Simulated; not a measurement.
## MoRh under changes of volume

One of the cells (15.015 Å³/atom); the others are scaled copies at fixed shape and fractional positions:

```
CELL_PARAMETERS angstrom
2.79543 0.00000 0.00000
-1.39772 2.42092 0.00000
0.00000 0.00000 4.43737
ATOMIC_POSITIONS crystal
Rh 0.33333 0.66667 0.00000
Mo 0.00000 0.00000 0.50000
```

The cell comes from a database or a generator and needn't be the stable form of this composition.

| Item | Value |
| --- | --- |
| Program | unnamed code |
| Functional | r2SCAN |
| Potentials or basis | built-in PAW |
| Cutoff | 500 eV (not typed: the program's choice for these potentials) |
| k mesh | 11 × 11 × 6 |
| Occupations | fermi-dirac, width 0.05 eV |
| Spin | no spin polarisation |

```tsv
volume (Å³/atom)	energy over the lowest point (meV/atom)	pressure (GPa)
14.114	10.27	8.8
14.414	0.00	2.4
14.715	1.14	-3.4
15.015	12.45	-8.5
15.315	32.80	-13.0
15.616	?	?
15.916	96.72	-20.7
```

Question: What does the run at 15.616 Å³/atom give?

Answer: Energy over the lowest point 61.19 meV/atom; pressure -17.1 GPa.

Worked out: A Birch-Murnaghan fit of order 3 (a polynomial in V^(-2/3)) to the other rows has its minimum at 14.53 Å³/atom with B0 = V·E''(V) = 282 GPa and B' = 4.7 at fixed shape and positions, which overstates the stiffness. It gives 61.24 meV/atom at 15.616 Å³/atom, against the run's 61.19, and -dE/dV = -17.1 GPa, against -17.1.

Energies are extrapolated to zero smearing.

Caveats: the PAW data sets come from PBE, with cores solved anew for the run's functional, which leaves a small shift of forces and pressure.

Run times: 7 timed runs behind this (r2SCAN single point; inputs of 2 atoms) needed 5.4 to 11 s of wall time each (median 6.4 s), on 2 threads of AMD EPYC 7R43 (Zen 3). Launch command: `dft run input.yaml --threads 2 --pin off --max-ram 5632MiB --backend cpu --events-out ev --progress --plain --runs-dir out`. The hosts were shared, so the times are rough. The program was a development build.
